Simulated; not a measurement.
**LaPd3S4: structure and electronic properties**

The task, for LaPd3S4: find the equilibrium cell and see whether it has a gap, which orbitals make up the states near it and how charge is shared.

Program: an electronic-structure code. Level of theory: DFT LDA, scalar-relativistic, plane waves, PAW. These are calculated values, not measurements.

## Step 1: The starting structure

Symmetry: Pm-3n, No. 223, cubic system. Conventional cell: a = 6.765 Å, b = 6.765 Å, c = 6.765 Å, α = 90.00°, β = 90.00°, γ = 90.00°. Around La (site symmetry m-3) lie 8 S at 2.93 Å. Pd (site symmetry -4m2) is surrounded by 4 S at 2.39 Å. S (site symmetry 32) has 3 Pd at 2.39 Å and 2 La at 2.93 Å as nearest neighbours.

Coordinates:

```
La Pd S
1.0
     6.76503    0.00000    0.00000
     0.00000    6.76503    0.00000
     0.00000    0.00000    6.76503
La Pd S
2 6 8
Direct
  0.50000 0.50000 0.50000
  0.00000 0.00000 0.00000
  0.75000 0.00000 0.50000
  0.50000 0.75000 0.00000
  0.00000 0.50000 0.75000
  0.00000 0.50000 0.25000
  0.25000 0.00000 0.50000
  0.50000 0.25000 0.00000
  0.75000 0.25000 0.25000
  0.25000 0.25000 0.75000
  0.25000 0.75000 0.25000
  0.75000 0.75000 0.75000
  0.25000 0.75000 0.75000
  0.75000 0.75000 0.25000
  0.25000 0.25000 0.25000
  0.75000 0.25000 0.75000
```

The structure comes from the Materials Project (structure only).

(A quick probe on a coarse mesh, which set the mesh and smearing, is not shown.)

## Step 3: The relaxation

File input.yaml:

```yaml
crystal:
  lattice:
    - [6.7650254, 0.0, 0.0]
    - [0.0, 6.7650254, 0.0]
    - [0.0, 0.0, 6.7650254]
  atoms:
    - { symbol: La, position: [0.5, 0.5, 0.5] }
    - { symbol: La, position: [0.0, 0.0, 0.0] }
    - { symbol: Pd, position: [0.75, 0.0, 0.5] }
    - { symbol: Pd, position: [0.5, 0.75, 0.0] }
    - { symbol: Pd, position: [0.0, 0.5, 0.75] }
    - { symbol: Pd, position: [0.0, 0.5, 0.25] }
    - { symbol: Pd, position: [0.25, 0.0, 0.5] }
    - { symbol: Pd, position: [0.5, 0.25, 0.0] }
    - { symbol: S, position: [0.75, 0.25, 0.25] }
    - { symbol: S, position: [0.25, 0.25, 0.75] }
    - { symbol: S, position: [0.25, 0.75, 0.25] }
    - { symbol: S, position: [0.75, 0.75, 0.75] }
    - { symbol: S, position: [0.25, 0.75, 0.75] }
    - { symbol: S, position: [0.75, 0.75, 0.25] }
    - { symbol: S, position: [0.25, 0.25, 0.25] }
    - { symbol: S, position: [0.75, 0.25, 0.75] }
basis:
  ecutwfc: 420
kpoints:
  mp_grid: { grid: [6, 6, 6] }
hamiltonian:
  xc: lda
scf:
  occupations: { method: gaussian, width: 0.1 }
output:
  forces: true
  stress: true
  eigenvalues: true
relax:
  adjacent_minimum: "off"
  f_tol: 0.005
  max_steps: 80
  cell: { stress_tol: 0.05 }
```

Command:

```console
dft run input.yaml --threads 4 --pin off --max-ram 10240MiB --backend cpu --events-out ev --progress --plain --runs-dir out
```

The session goes on with these runs: electronic structure at the relaxed geometry.

Before running it: what results should come out? Wanted: relaxed cell; volume; gap; states at the Fermi level.

The runs gave:

| quantity | value |
| --- | --- |
| relaxed cell | a = 6.628 Å, b = 6.628 Å, c = 6.628 Å, α = 90.00°, β = 90.00°, γ = 90.00° |
| space group (0.01 Å) | Pm-3n (No. 223) |
| volume | 18.19 Å³/atom |
| gap | none (metal) |
| states at the Fermi level | 6.35 per eV per cell |

What this shows: The relaxed volume is 6.0 % smaller than at the start. Measured lattice constant a of LaPd3S4: 6.73948 Å (300 K; powder; “Valence and magnetism in \rm EuPd3S4 and \rm (Y,La)xEu1-xPd3S4”, 2022, arxiv:2210.03860). This calculation gives 6.628 Å (-1.7 %). 2 values of this kind are on record (6.73384 to 6.73948 Å); this one was drawn at random, those with a stated uncertainty first. That is the cell relaxed with LDA, without thermal expansion or zero-point motion. Bands cross the Fermi level: a metal at this level of theory. Of the projected weight within 0.25 eV of the Fermi level, the largest part is Pd 4d (44 %) and S 3p (43 %). Spin-orbit coupling is left out, which matters for the bands of La.

**Sources of the measured values.**

“Valence and magnetism in \rm EuPd3S4 and \rm (Y,La)xEu1-xPd3S4”, 2022, arxiv:2210.03860 reports, for a powder of LaPd3S4 at 300 K: lattice constant a 6.73948 ± 0.00009 Å.

Wall-clock times with 16 atoms in the input: LDA single point (2 runs), 5.4 to 49 s each; LDA cell relaxation, 55 s. They ran on 4 threads of Intel Xeon Platinum 8259CL (Skylake/Cascade Lake). This isn't a like-for-like benchmark. The hosts were shared with other jobs. The program was a development build.
